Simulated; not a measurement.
# C2N3: what a guessed cell relaxes into, part 2 of 4

Where does this trial cell of C2N3 go when cell and atoms are let free?

DFT PBE, scalar-relativistic, plane waves, PAW.

### Step 4. A loose first relaxation

The input, input.yaml:

```yaml
crystal:
  lattice:
    - [3.28969361, 0.0, 0.0]
    - [-1.64484681, 2.84895824, 0.0]
    - [0.0, 0.0, 5.20041388]
  atoms:
    - { symbol: C, position: [0.66666667, 0.33333333, 0.75212324], spin: 1.0 }
    - { symbol: C, position: [0.33333333, 0.66666667, 0.24787676], spin: 1.0 }
    - { symbol: "N", position: [0.0, 0.0, 0.0], spin: 1.0 }
    - { symbol: "N", position: [0.66666667, 0.33333333, 0.35431087], spin: 1.0 }
    - { symbol: "N", position: [0.33333333, 0.66666667, 0.64568913], spin: 1.0 }
basis:
  ecutwfc: 420
kpoints:
  mp_grid: { grid: [6, 6, 4] }
hamiltonian:
  xc: pbe
scf:
  occupations: { method: gaussian, width: 0.1 }
  lower_state_search: "off"
output:
  forces: true
  stress: true
  eigenvalues: true
  populations: true
magnetization:
  spin_polarized: true
relax:
  adjacent_minimum: "off"
  f_tol: 0.04
  max_steps: 70
  cell: { stress_tol: 0.4 }
```

Command:

```sh
$ dft run input.yaml --threads 1 --pin off --max-ram 2560MiB --backend cpu --events-out ev --progress --plain --runs-dir out
```

Log:

```text
Warning: RAYON_NUM_THREADS=1 ignored (pool sized by the plan → 1); use --threads N
Engine: dft, x86_64-unknown-linux-gnu
Pseudopotentials: kind: paw
Pseudopotential: C, paw, valence charge 4, recommended cutoff 420 eV (normal), C.paw
Pseudopotential: N, paw, valence charge 5, recommended cutoff 420 eV (normal), N.paw
Functional definition: PBE
  parameter kappa = 0.804
  parameter beta = 0.06672455060314922
  exchange = pbe_x(kappa = kappa, mu = beta*pi^2/3)
  correlation = pbe_c(beta = beta)
Crystal: 5 atoms, lattice volume = 48.739 Å³
Basis set: ecut = 420 eV, 965 PW (Γ), exchange–correlation on 48×48×72 points (8 copies of the dense FFT grid, shifted against one another)
Bands: 19, of which v1, the nominal top of the filled ones, is band 12 counted from 1 (11 counted from 0)
Symmetry: 12 space group operations
Space group: P-3m1 (ITA 164), of the structure as read, at distance tolerance 3.7e-5 Å
Magnetic group: BNS 164.85 (UNI 1315), of the structure as read, at distance tolerance 3.7e-5 Å
k-points: 24 of 144
Non-local potential: C, projectors of the file, l = 0: 2, l = 1: 2, l = 2: 1
Non-local potential: N, projectors of the file, l = 0: 2, l = 1: 2, l = 2: 1
PAW form: soft (Blöchl's): semilocal exchange-correlation on the pseudo side does not see the compensation charge
PAW one-centre angular grid: C, 110 points (default); XC on 64 Gauss nodes
PAW one-centre angular grid: N, 110 points (default); XC on 64 Gauss nodes
Starting moments: Σ|m| = 5 μB on 5 of 5 sites
Initial wavefunctions: pseudopotential atomic-orbital guess
Functional: x = pbe(κ = 0.804, μ = 0.2195149727645171), c = pbe(β = 0.06672455060314922)
SCF iter   1: F=—  HF=-1634.132080 eV  |F-HF|=—  |Δ(HF+E_count)|=         —  Δρ=6.04e-2 (↑6.04e-2 ↓3.69e-2)  dr2=2.16e0  dr2_m=6.79e-1  M=2.623 μB ∫|m|=2.623 μB  β_m=0.30  ethr=3.10e-3  ⟨swp⟩=5.1  Hψ=3722  notcnv=0
preconditioner: auto → none  [metal: Δε(μ)=0.025 eV  Ē_g=10.004 eV  σ=0.100 eV  W_gap=0.14  n_scr=8 (ndim 8)  ℏωp=25.5 eV  f_vac=0.000  D(μ)=3.02/eV (n_scr^D=34)  sad-step TF]
SCF iter   2: F=—  HF=-1634.174290 eV  |F-HF|=—  |Δ(HF+E_count)|=   4.22e-2  Δρ=3.69e-2 (↑3.69e-2 ↓3.16e-2)  dr2=2.21e-1  dr2_m=4.45e-1  M=2.404 μB ∫|m|=2.404 μB  β_m=0.30  ethr=3.10e-3  ⟨swp⟩=2.0  Hψ=1531  notcnv=0  defer=108
SCF iter   3: F=—  HF=-1634.369315 eV  |F-HF|=—  |Δ(HF+E_count)|=   1.95e-1  Δρ=2.85e-2 (↑2.85e-2 ↓2.41e-2)  dr2=8.04e-2  dr2_m=2.82e-1  M=2.300 μB ∫|m|=2.300 μB  β_m=0.30  ethr=9.62e-4  ⟨swp⟩=2.2  Hψ=1126  notcnv=0  defer=108
SCF iter   4: F=—  HF=-1634.517152 eV  |F-HF|=—  |Δ(HF+E_count)|=   1.48e-1  Δρ=2.40e-2 (↑1.76e-2 ↓2.40e-2)  dr2=2.14e-1  dr2_m=1.71e-1  M=2.241 μB ∫|m|=2.242 μB  β_m=0.30  ethr=3.50e-4  ⟨swp⟩=2.1  Hψ=1364  notcnv=0  defer=108
SCF iter   5: F=—  HF=-1634.578911 eV  |F-HF|=—  |Δ(HF+E_count)|=   6.18e-2  Δρ=1.70e-2 (↑1.70e-2 ↓1.62e-2)  dr2=4.79e-3  dr2_m=1.22e-1  M=2.147 μB ∫|m|=2.151 μB  β_m=0.30  ethr=3.50e-4  ⟨swp⟩=1.6  Hψ=1229  notcnv=0  defer=103
SCF iter   6: F=—  HF=-1634.630685 eV  |F-HF|=—  |Δ(HF+E_count)|=   5.18e-2  Δρ=1.36e-2 (↑1.36e-2 ↓1.35e-2)  dr2=3.70e-4  dr2_m=8.21e-2  M=2.087 μB ∫|m|=2.102 μB  β_m=0.30  ethr=2.08e-5  ⟨swp⟩=2.0  Hψ=1381  notcnv=0  defer=101
SCF iter   7: F=—  HF=-1634.664293 eV  |F-HF|=—  |Δ(HF+E_count)|=   3.36e-2  Δρ=1.13e-2 (↑1.11e-2 ↓1.13e-2)  dr2=1.28e-4  dr2_m=5.62e-2  M=2.043 μB ∫|m|=2.099 μB  β_m=0.30  ethr=1.61e-6  ⟨swp⟩=2.0  Hψ=1396  notcnv=0  defer=101
SCF iter   8: F=—  HF=-1634.686699 eV  |F-HF|=—  |Δ(HF+E_count)|=   2.24e-2  Δρ=9.39e-3 (↑9.29e-3 ↓9.39e-3)  dr2=4.51e-5  dr2_m=3.90e-2  M=2.008 μB ∫|m|=2.118 μB  β_m=0.30  ethr=5.58e-7  ⟨swp⟩=2.1  Hψ=1416  notcnv=0  defer=99
Mixer restart at iter 8: flushing history
spin-set hold released at iteration 8 (site moments contracting): the magnetisation degrees of freedom join the quasi-Newton model from the next iteration; the mixer history was flushed
SCF iter   9: F=—  HF=-1634.701889 eV  |F-HF|=—  |Δ(HF+E_count)|=   1.52e-2  Δρ=7.87e-3 (↑7.87e-3 ↓7.81e-3)  dr2=4.91e-5  dr2_m=2.75e-2  M=1.980 μB ∫|m|=2.142 μB  β_m=0.42  ethr=1.96e-7  ⟨swp⟩=2.5  Hψ=1483  notcnv=0  defer=101
SCF iter  10: F=—  HF=-1634.733534 eV  |F-HF|=—  |Δ(HF+E_count)|=   3.16e-2  Δρ=4.57e-3 (↑2.07e-3 ↓4.57e-3)  dr2=1.36e-2  dr2_m=4.04e-3  M=1.902 μB ∫|m|=2.237 μB  β_m=0.45  ethr=1.96e-7  ⟨swp⟩=3.4  Hψ=2056  notcnv=0  defer=100
SCF iter  11: F=—  HF=-1634.736283 eV  |F-HF|=—  |Δ(HF+E_count)|=   2.75e-3  Δρ=1.88e-3 (↑1.88e-3 ↓1.42e-3)  dr2=1.39e-3  dr2_m=1.02e-3  M=1.862 μB ∫|m|=2.289 μB  β_m=0.61  ethr=1.96e-7  ⟨swp⟩=2.9  Hψ=1869  notcnv=0  defer=99
SCF iter  12: F=—  HF=-1634.737105 eV  |F-HF|=—  |Δ(HF+E_count)|=   8.22e-4  Δρ=9.79e-4 (↑9.79e-4 ↓7.23e-4)  dr2=1.08e-4  dr2_m=3.09e-4  M=1.874 μB ∫|m|=2.297 μB  β_m=0.80  ethr=1.96e-7  ⟨swp⟩=2.0  Hψ=1484  notcnv=0  defer=100
SCF iter  13: F=—  HF=-1634.737590 eV  |F-HF|=—  |Δ(HF+E_count)|=   4.85e-4  Δρ=5.40e-4 (↑5.21e-4 ↓5.40e-4)  dr2=6.59e-4  dr2_m=4.86e-6  M=1.880 μB ∫|m|=2.309 μB  β_m=0.56  ethr=1.96e-7  ⟨swp⟩=2.3  Hψ=1399  notcnv=0  defer=100
SCF iter  14: F=—  HF=-1634.737485 eV  |F-HF|=—  |Δ(HF+E_count)|=   1.05e-4  Δρ=1.57e-4 (↑1.57e-4 ↓1.20e-4)  dr2=1.40e-5  dr2_m=5.78e-6  M=1.884 μB ∫|m|=2.312 μB  β_m=0.59  ethr=1.96e-7  ⟨swp⟩=2.0  Hψ=1344  notcnv=0  defer=100
SCF iter  15: F=—  HF=-1634.737473 eV  |F-HF|=—  |Δ(HF+E_count)|=   1.14e-5  Δρ=5.79e-5 (↑5.79e-5 ↓5.26e-5)  dr2=7.13e-7  dr2_m=1.23e-6  M=1.884 μB ∫|m|=2.312 μB  β_m=0.66  ethr=6.07e-8  ⟨swp⟩=2.5  Hψ=1276  notcnv=0  defer=99
SCF iter  16: F=—  HF=-1634.737475 eV  |F-HF|=—  |Δ(HF+E_count)|=   1.42e-6  Δρ=1.78e-5 (↑1.78e-5 ↓1.48e-5)  dr2=9.00e-8  dr2_m=1.10e-7  M=1.884 μB ∫|m|=2.313 μB  β_m=0.70  ethr=4.35e-10  ⟨swp⟩=6.7  Hψ=4070  notcnv=0
iter 17 did not close the SCF: its close was put off for a magnetic moment that had not settled (scf_convergence_deferred on its scf_iter line)
SCF iter  17: F=-1634.737475 eV  HF=-1634.737475 eV  |F-HF|=7.04e-9  |Δ(HF+E_count)|=   1.16e-7  Δρ=4.55e-6 (↑4.26e-6 ↓4.55e-6)  dr2=7.04e-10  dr2_m=8.29e-9  M=1.884 μB ∫|m|=2.313 μB  β_m=0.85  ethr=3.91e-10  ⟨swp⟩=3.8  Hψ=2323  notcnv=0
SCF iter  18: F=-1634.737475 eV  HF=-1634.737475 eV  |F-HF|=1.02e-8  |Δ(HF+E_count)|=   1.21e-8  Δρ=2.10e-6 (↑2.10e-6 ↓1.92e-6)  dr2=1.14e-8  dr2_m=3.85e-10  M=1.884 μB ∫|m|=2.313 μB  ethr=3.06e-12  ⟨swp⟩=1.0  Hψ=2522  notcnv=0
SCF 1 converged in 18 iterations: F = -1634.737475 eV  dr2 = 1.14e-8
relax step   1: F+E_penalty+E_count = -1634.73747493 eV  Δ(F+E_penalty+E_count) = +0.000e0 eV  max|allowed force component| = 2.295e0 eV/Å  Δτ_max = 0.0000 Å  P = -32.582 GPa  Ω = 48.739 Å³  (18 SCF iters, dr2 threshold 1.00e-7 eV, accepted)
[... from here on, the SCF cycles and remarks between the steps are left out, and one step in 2 is shown ...]
relax step   2: F+E_penalty+E_count = -1636.36522734 eV  Δ(F+E_penalty+E_count) = -1.628e0 eV  max|allowed force component| = 2.179e0 eV/Å  Δτ_max = 0.0885 Å  P = -28.944 GPa  Ω = 43.602 Å³  energy of the carried Pulay correction = +2.242e-2 eV  (10 SCF iters, dr2 threshold 5.00e-7 eV, accepted)
relax step   4: F+E_penalty+E_count = -1639.02972968 eV  Δ(F+E_penalty+E_count) = -1.174e0 eV  max|allowed force component| = 5.020e-1 eV/Å  Δτ_max = 0.0935 Å  P = -14.026 GPa  Ω = 35.719 Å³  energy of the carried Pulay correction = +6.216e-2 eV  (10 SCF iters, dr2 threshold 5.00e-7 eV, accepted)
relax step   6: F+E_penalty+E_count = -1641.71580381 eV  Δ(F+E_penalty+E_count) = -1.619e0 eV  max|allowed force component| = 3.347e0 eV/Å  Δτ_max = 0.0360 Å  P = +10.652 GPa  Ω = 30.701 Å³  energy of the carried Pulay correction = +9.156e-2 eV  (18 SCF iters, dr2 threshold 5.00e-7 eV, accepted)
relax step   8: F+E_penalty+E_count = -1644.67255262 eV  Δ(F+E_penalty+E_count) = -9.921e-1 eV  max|allowed force component| = 1.446e0 eV/Å  Δτ_max = 0.0728 Å  P = +13.536 GPa  Ω = 30.516 Å³  energy of the carried Pulay correction = +9.272e-2 eV  (12 SCF iters, dr2 threshold 5.00e-7 eV, accepted)
relax step  10: F+E_penalty+E_count = -1645.40801338 eV  Δ(F+E_penalty+E_count) = -2.107e-1 eV  max|allowed force component| = 1.382e-1 eV/Å  Δτ_max = 0.0237 Å  P = +11.288 GPa  Ω = 31.552 Å³  energy of the carried Pulay correction = +8.632e-2 eV  (11 SCF iters, dr2 threshold 5.00e-7 eV, accepted)
relax step  12: F+E_penalty+E_count = -1645.48299478 eV  Δ(F+E_penalty+E_count) = -6.597e-2 eV  max|allowed force component| = 1.131e-1 eV/Å  Δτ_max = 0.0374 Å  P = -6.207 GPa  Ω = 33.259 Å³  energy of the carried Pulay correction = +7.613e-2 eV  (13 SCF iters, dr2 threshold 5.00e-7 eV, accepted)
relax step  14: F+E_penalty+E_count = -1645.49956870 eV  Δ(F+E_penalty+E_count) = -7.020e-4 eV  max|allowed force component| = 1.948e-2 eV/Å  Δτ_max = 0.0042 Å  P = +0.080 GPa  Ω = 32.796 Å³  energy of the carried Pulay correction = +7.885e-2 eV  (11 SCF iters, dr2 threshold 5.00e-7 eV, accepted)
relax step  16: F+E_penalty+E_count = -1646.25855427 eV  Δ(F+E_penalty+E_count) = -1.935e-1 eV  max|allowed force component| = 3.089e-1 eV/Å  Δτ_max = 0.0306 Å  P = +6.944 GPa  Ω = 34.042 Å³  energy of the carried Pulay correction = -1.069e-2 eV  (12 SCF iters, dr2 threshold 5.00e-7 eV, accepted)
relax step  18: F+E_penalty+E_count = -1646.39963575 eV  Δ(F+E_penalty+E_count) = -3.076e-2 eV  max|allowed force component| = 8.744e-2 eV/Å  Δτ_max = 0.0344 Å  P = +0.743 GPa  Ω = 36.465 Å³  energy of the carried Pulay correction = -3.078e-2 eV  (12 SCF iters, dr2 threshold 5.00e-7 eV, accepted)
relax step  20: F+E_penalty+E_count = -1646.39937845 eV  Δ(F+E_penalty+E_count) = -5.070e-4 eV  max|allowed force component| = 4.587e-3 eV/Å  Δτ_max = 0.0031 Å  P = -0.029 GPa  Ω = 36.702 Å³  energy of the carried Pulay correction = -3.275e-2 eV  (10 SCF iters, dr2 threshold 5.00e-7 eV, accepted)
relax step  22: F+E_penalty+E_count = -1646.51515514 eV  Δ(F+E_penalty+E_count) = -2.058e-2 eV  max|allowed force component| = 3.569e-2 eV/Å  Δτ_max = 0.0256 Å  P = +1.411 GPa  Ω = 37.672 Å³  energy of the carried Pulay correction = -7.710e-3 eV  (11 SCF iters, dr2 threshold 5.00e-7 eV, accepted)
relax step  24: F+E_penalty+E_count = -1646.51486514 eV  Δ(F+E_penalty+E_count) = +3.225e-4 eV  max|allowed force component| = 3.211e-2 eV/Å  Δτ_max = 0.0137 Å  P = +0.260 GPa  Ω = 39.054 Å³  energy of the carried Pulay correction = -2.122e-2 eV  (11 SCF iters, dr2 threshold 5.00e-7 eV, accepted)
relax step  26: F+E_penalty+E_count = -1646.54482716 eV  Δ(F+E_penalty+E_count) = -2.978e-2 eV  max|allowed force component| = 1.141e-2 eV/Å  Δτ_max = 0.0000 Å  P = +0.372 GPa  Ω = 39.063 Å³  stress off target by 1.44e0 GPa  SCF on the basis re-selected at this cell (its energy is not comparable with the rows above)  (8 SCF iters)
relax step  28: F+E_penalty+E_count = -1646.54147821 eV  Δ(F+E_penalty+E_count) = +2.992e-3 eV  max|allowed force component| = 1.094e-2 eV/Å  Δτ_max = 0.0220 Å  P = +0.213 GPa  Ω = 40.236 Å³  energy of the carried Pulay correction = -9.197e-3 eV  (10 SCF iters, dr2 threshold 5.00e-7 eV, accepted)
relax step  30: F+E_penalty+E_count = -1646.55070828 eV  Δ(F+E_penalty+E_count) = +2.091e-3 eV  max|allowed force component| = 1.503e-2 eV/Å  Δτ_max = 0.0133 Å  P = -0.010 GPa  Ω = 40.724 Å³  energy of the carried Pulay correction = -3.418e-3 eV  (10 SCF iters, dr2 threshold 5.00e-7 eV, accepted)
relax step  32: F+E_penalty+E_count = -1646.55488232 eV  Δ(F+E_penalty+E_count) = -6.371e-3 eV  max|allowed force component| = 7.411e-3 eV/Å  Δτ_max = 0.0000 Å  P = +0.011 GPa  Ω = 41.053 Å³  stress off target by 3.09e-1 GPa  SCF on the basis re-selected at this cell (its energy is not comparable with the rows above)  (6 SCF iters)
[... 1 line left out ...]
SCF converged after 6 iterations
Magnetization: -0.2206 μB (11.3897 up, 11.6103 down)
Absolute magnetization: 0.2234 μB (∫|ρ↑−ρ↓|, with the PAW one-centre terms)
Spin contamination: 0.0021 ħ² per cell (⟨S²⟩ above its minimum at these occupations)
Per-site moments (μB) at R_I (Å): [(-0.0053708311764111335, 0.5726815263876299), (-0.0053708311764111396, 0.5726815263876299), (-0.18207255245037465, 0.967345705180368), (-0.00024554814941415954, 0.5726815263876299), (-0.00024554814941416436, 0.5726815263876299)]
Free energy (F): -1646.554882 eV
Harris-Foulkes:  -1646.554882 eV  (|F-HF|=2.45e-10)
Internal energy: -1646.546309 eV  (E = F + TS)
E sigma→0 (E₀):  -1646.550596 eV
Entropy (-TS):   -0.008573 eV (-1.715 meV/atom)
Fermi energy:    8.993277 eV
--- Per-component energies (eV) ---
  E_band       = -55.334023
  E_kinetic    = 567.771307
  E_local      = -1164.360885  (includes V_loc(G=0)·N_el)
  E_nonlocal   = 192.424609
  E_hartree    = 380.048848
  E_xc         = -271.161577
  E_vxc        = -341.440631  (∫ρ·V_xc dr)
  E_paw        = -579.567691  (= ΣΔE_a)
  E_vpaw       = -69.826433  (= ΣTr[D̂ρ^β])
  E_aug_tail   = 0.000323  (compensation charges beyond the density's cutoff)
  E_ewald      = -771.701242
  E_smearing   = -0.008573  (= −TS)
  E_closure    = -0.000000  (closes the sum)
  Σ components = -1646.554882   (vs F -1646.554882, Δ=0.00e0)
--- Forces (eV/Å), atoms counted from 1 ---
  atom   1  C     -0.00000000     0.00000000    -0.00741059
  atom   2  C      0.00000000    -0.00000000     0.00741059
  atom   3  N     -0.00000000    -0.00000000     0.00000000
  atom   4  N     -0.00000000     0.00000000    -0.00509533
  atom   5  N      0.00000000    -0.00000000     0.00509533
  max |Σ_I F_I| component: 1.48e-16 eV/Å
--- Stress (GPa, compression-positive) ---
       -0.137751      -0.000000      -0.000000
       -0.000000      -0.137751       0.000000
       -0.000000       0.000000       0.308665
  P = ⅓ Tr σ = 0.0111 GPa (0.111 kbar)
--- Band table (eV; the first three rows and the last of 48) ---
  k-point 0 ↑: bands = ["-17.1600", "-17.1279", "-6.9348", "-2.4918", "-1.7018", "1.5955", "1.5955", "1.5973", "1.5973", "6.2086", "10.6981", "12.1241", "12.1241", "13.9472", "13.9472", "13.9981", "13.9981", "14.3164", "15.3706"]
  k-point 1 ↑: bands = ["-17.1554", "-17.1325", "-6.9286", "-2.6274", "-1.5394", "1.5958", "1.5958", "1.5974", "1.5974", "6.0459", "11.1642", "12.1244", "12.1244", "13.6586", "13.9449", "13.9449", "14.0014", "14.0014", "15.6822"]
  k-point 2 ↑: bands = ["-17.1455", "-17.1425", "-6.9225", "-2.7321", "-1.4072", "1.5957", "1.5957", "1.5973", "1.5973", "5.8944", "11.9102", "12.1241", "12.1241", "12.8286", "13.9420", "13.9420", "14.0033", "14.0033", "15.8803"]
  k-point 23 ↓: bands = ["-11.2611", "-11.2611", "-7.6649", "-7.6649", "-6.2024", "-6.1704", "-2.2159", "3.8456", "3.8456", "5.2505", "5.2505", "7.7073", "7.7073", "8.2697", "17.7162", "18.0550", "19.5342", "19.5342", "20.9462"]
--- Relaxed structure (27 steps of the walk, 27 accepted, 5 SCFs on fresh bases) ---
  F+E_penalty+E_count = -1646.55488232 eV   max|allowed force component| = 7.411e-3 eV/Å   (the final SCF, on the basis selected at the relaxed cell)
  cell:  # Å, volume = 41.0531 Å³
    - [2.345080497406953, 2.057840258207642e-9, -3.956926033322486e-26]
    - [-1.1725402504856186, 2.0308992836449486, 7.913849596632945e-26]
    - [-6.255192834697659e-26, 1.0834304944352553e-25, 8.619860492303259]
  atoms:
    - { symbol: C, position: [0.6666666666666666, 0.33333333333333337, 0.7497162443491147] }
    - { symbol: C, position: [0.33333333333333337, 0.6666666666666667, 0.2502837556508854] }
    - { symbol: N, position: [-8.336599426546363e-33, -1.4945987790738044e-33, 3.1689541259703864e-19] }
    - { symbol: N, position: [0.6666666666666666, 0.33333333333333337, 0.2859078818937034] }
    - { symbol: N, position: [0.33333333333333337, 0.6666666666666667, 0.7140921181062966] }
--- Löwdin populations: 5 sites ---
  site symbol       q [e]    m [muB]
     0      C      3.7383    -0.0097
     1      C      3.7383    -0.0097
     2      N      5.2753    -0.2022
     3      N      5.0224     0.0005
     4      N      5.0224     0.0005
  spilling = 0.008833 (of n_electrons = 23.000000)
```

Run time: 3.9 min. Hardware: 1 thread of Intel Xeon at 2.50GHz (Skylake/Cascade Lake), shared host; peak memory 0.36 GiB.

The steps of the relaxation:

```csv
step,E - E(step 1) (eV/cell),largest force component (eV/Å),pressure (GPa),volume (Å³)
1,0.0000,2.2951,-32.58,48.74
2,-1.6278,2.1790,-28.94,43.60
3,-3.1183,1.6136,-23.55,39.32
4,-4.2923,0.5020,-14.03,35.72
5,-5.3590,1.1973,-4.23,32.86
6,-6.9783,3.3474,10.65,30.70
7,-8.9430,2.5135,26.04,29.54
8,-9.9351,1.4457,13.54,30.52
9,-10.4599,0.4894,17.66,30.52
10,-10.6705,0.1382,11.29,31.55
11,-10.6796,0.7467,12.89,32.18
12,-10.7455,0.1131,-6.21,33.26
13,-10.7614,0.0657,0.06,32.84
14,-10.7621,0.0195,0.08,32.80
15,-11.3276,0.1926,11.80,32.80
16,-11.5211,0.3089,6.94,34.04
17,-11.6314,0.0895,2.61,35.34
18,-11.6622,0.0874,0.74,36.47
19,-11.6614,0.0538,-0.56,36.74
20,-11.6619,0.0046,-0.03,36.70
21,-11.7571,0.0367,2.80,36.70
22,-11.7777,0.0357,1.41,37.67
23,-11.7777,0.0755,-0.76,38.91
24,-11.7774,0.0321,0.26,39.05
25,-11.7776,0.0011,0.00,39.06
26,-11.8074,0.0114,0.37,39.06
27,-11.8070,0.0097,0.18,39.72
28,-11.8040,0.0109,0.21,40.24
29,-11.8153,0.0073,0.34,40.24
30,-11.8132,0.0150,-0.01,40.72
31,-11.8110,0.0058,-0.05,41.05
32,-11.8174,0.0074,0.01,41.05
```

Step 1 is the start. Steps 15, 21, 26, 29, 32 each repeat the geometry before them on a plane-wave basis chosen anew, so the energy can jump there without any move. The walk judges its steps with a correction for the finite basis (Pulay term) that this column leaves out, so accepted steps can climb here and lower ones be refused.

|  | before | after | change |
| --- | --- | --- | --- |
| a (Å) | 3.290 | 2.345 | -28.7 % |
| b (Å) | 3.290 | 2.345 | -28.7 % |
| c (Å) | 5.200 | 8.620 | +65.8 % |
| volume (Å³/atom) | 9.75 | 8.21 | -15.8 % |
| shortest distance (Å) | 1.978 | 1.388 | -29.8 % |
| space group (0.01 Å) | P-3m1 | P-3m1 | same |

Forces and stress were held to the start's 12 operations: a distortion of lower symmetry was not tested.

Per atom:

```
atom  moment in the atom's sphere (μB)  Löwdin electrons
  C1                             -0.01              3.74
  C2                             -0.01              3.74
  N3                             -0.18              5.28
  N4                              0.00              5.02
  N5                              0.00              5.02
```

The Löwdin counts miss 0.20 of the 23 electrons, which the atomic orbitals do not span, so they are no charges.

### Step 5. Another rough relaxation

The end of the coarse run is made exact in the group found at a tolerance of 0.06 Å and reduced to its primitive cell.

The input, input.yaml:

```yaml
crystal:
  lattice:
    - [2.3450804974, 0.0, 0.0]
    - [-1.1725402487, 2.0308992847, 0.0]
    - [0.0, 0.0, 8.6198604923]
  atoms:
    - { symbol: C, position: [0.6666666667, 0.3333333333, 0.7497162443] }
    - { symbol: C, position: [0.3333333333, 0.6666666667, 0.2502837557] }
    - { symbol: "N", position: [0.0, 0.0, 0.0], spin: -0.2 }
    - { symbol: "N", position: [0.6666666667, 0.3333333333, 0.2859078819] }
    - { symbol: "N", position: [0.3333333333, 0.6666666667, 0.7140921181] }
basis:
  ecutwfc: 420
kpoints:
  mp_grid: { grid: [12, 12, 2] }
hamiltonian:
  xc: pbe
scf:
  occupations: { method: gaussian, width: 0.1 }
  lower_state_search: "off"
output:
  forces: true
  stress: true
  eigenvalues: true
  populations: true
magnetization:
  spin_polarized: true
relax:
  adjacent_minimum: "off"
  f_tol: 0.04
  max_steps: 70
  cell: { stress_tol: 0.4 }
```

Command:

```sh
$ dft run input.yaml --threads 1 --pin off --max-ram 2560MiB --backend cpu --events-out ev --progress --plain --runs-dir out
```

Log, cut to the lines that bear on the results:

```text
[...]
relax step   6: F+E_penalty+E_count = -1646.48031161 eV  Δ(F+E_penalty+E_count) = -1.643e-3 eV  max|allowed force component| = 1.142e-3 eV/Å  Δτ_max = 0.0000 Å  P = +0.064 GPa  Ω = 41.298 Å³  stress off target by 3.62e-1 GPa  SCF on the basis re-selected at this cell (its energy is not [...]
SCF converged after 8 iterations
Magnetization: -0.1679 μB (11.4160 up, 11.5840 down)
[...]
    - { symbol: N, position: [0.6666666666666666, 0.3333333333333333, 0.2892731288452299] }
    - { symbol: N, position: [0.3333333333333333, 0.6666666666666666, 0.71072687115477] }
--- Löwdin populations: 5 sites ---
  site symbol       q [e]    m [muB]
     0      C      3.7461    -0.0006
     1      C      3.7461    -0.0006
     2      N      5.2622    -0.1749
     3      N      5.0207     0.0037
     4      N      5.0207     0.0037
  spilling = 0.008880 (of n_electrons = 23.000000)
```

Run time: 58 s. Hardware: 1 thread of Intel Xeon at 2.50GHz (Skylake/Cascade Lake), shared host; peak memory 0.36 GiB.

By site:

```csv
atom,moment in the atom's sphere (μB),Löwdin electrons
C1,0.00,3.75
C2,0.00,3.75
N3,-0.16,5.26
N4,0.00,5.02
N5,0.00,5.02
```

The Löwdin counts miss 0.20 of the 23 electrons, which the atomic orbitals do not span, so they are no charges.

(Continued in part 3 of 4.)
